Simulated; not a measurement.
# KSiRu: a trial structure relaxed

Aim: relax a trial structure of KSiRu and see where it ends.

Computed with an electronic-structure code (DFT PBE, scalar-relativistic, plane waves, PAW, unless a step's input says otherwise).

### Step 1. The structure to begin with

Symmetry: P4mm, No. 99, tetragonal system. The conventional cell has a = 4.961 Å, b = 4.961 Å, c = 17.000 Å, α = 90.00°, β = 90.00°, γ = 90.00°. Around K (site symmetry 4mm) lie 4 Si at 3.65 Å and 4 Ru at 3.79 Å. Si (site symmetry 4mm) is surrounded by 1 Ru at 2.44 Å. Around Ru (site symmetry 4mm) lie 1 Si at 2.44 Å.

As a file:

```xyz
3
Lattice="4.9607 0.0000 0.0000 0.0000 4.9607 0.0000 0.0000 0.0000 17.0000" Properties=species:S:1:pos:R:3 pbc="T T F"
K     0.0000    0.0000    8.7100
Si    2.4804    2.4804    9.7208
Ru    2.4804    2.4804    7.2792
```

A structure generator made this guess: Janus sheet modelled on a layer of CeSi2, with K on the Ce sites and Ru on the Si sites. The dimensions are guesses.

Only a and b are periodic; c spans vacuum, so the box's volume, pressure and space group aren't properties of the sheet.

### Step 2. Probe: one point on a coarse mesh

input.yaml reads:

```yaml
crystal:
  lattice:
    - [4.96073314, 0.0, 0.0]
    - [0.0, 4.96073314, 0.0]
    - [0.0, 0.0, 17.0]
  atoms:
    - { symbol: K, position: [0.0, 0.0, 0.51235294] }
    - { symbol: Si, position: [0.5, 0.5, 0.571811] }
    - { symbol: Ru, position: [0.5, 0.5, 0.428189] }
  periodic: [true, true, false]
basis:
  ecutwfc: 420
kpoints:
  mp_grid: { grid: [4, 4, 1] }
hamiltonian:
  xc: pbe
scf:
  occupations: { method: gaussian, width: 0.1 }
  lower_state_search: "off"
output:
  forces: true
  stress: true
  eigenvalues: true
```

Started as:

```bash
dft run input.yaml --threads 1 --pin off --max-ram 2048MiB --backend cpu --events-out ev --progress --plain --runs-dir out
```

Standard output, shortened:

```text
Warning: crystal.periodic: the lattice vector that does not repeat stood 0.000° off the slab's normal, 17.000 Å along it as the deck builds it. The run solves the slab on a vector along the normal, 28.683 Å long, with every atom where it was (on the deck's vector they left 14.56 Å outside [...]
Warning: RAYON_NUM_THREADS=1 ignored (pool sized by the plan → 1); use --threads N
[...]
Pseudopotentials: kind: paw
Pseudopotential: K, paw, valence charge 9, recommended cutoff 420 eV (normal), K.paw
Pseudopotential: Si, paw, valence charge 4, recommended cutoff 420 eV (normal), Si.paw
Pseudopotential: Ru, paw, valence charge 16, recommended cutoff 420 eV (normal), Ru.paw
Functional definition: PBE
[...]
Crystal: 3 atoms, lattice volume = 705.860 Å³
[...]
SCF converged after 9 iterations
Free energy (F): -8046.510505 eV
[...]
E sigma→0 (E₀):  -8046.500698 eV
Entropy (-TS):   -0.019614 eV (-6.538 meV/atom)
Fermi energy:    -3.876820 eV
[...]
--- Forces (eV/Å), atoms counted from 1 ---
  atom   1  K      0.00000000     0.00000000    -0.26930296
  atom   2  Si     0.00000000     0.00000000    -3.61619462
  atom   3  Ru     0.00000000     0.00000000     3.88560546
[...]
--- 2D stress c σ (N/m, compression-positive) ---
       -1.116512       0.000000       0.000000
        0.000000      -1.116512       0.000000
        0.000000       0.000000       0.000000
  P = ½ c Tr σ = -1.1165 N/m
--- Band table (eV; the first three rows and the last of 6) ---
  k-point 0: bands = ["-75.2655", "-45.6832", "-45.1139", "-45.1139", "-34.3415", "-17.8887", "-17.7986", "-17.7986", "-10.6160", "-5.4068", "-4.8591", "-4.8591", "-4.7944", "-4.2308", "-3.9513", "-2.7646", "-2.7646", "-2.5139", "-0.6880"]
[...]
```

Wall time 8.3 s (1 thread of Arm Neoverse V1, shared host); peak memory 0.59 GiB.

Read-out: largest force 3.89 eV/Å, gap on this mesh none (metal). A cheap, loose relaxation comes first.

(Continued in part 2 of 3.)
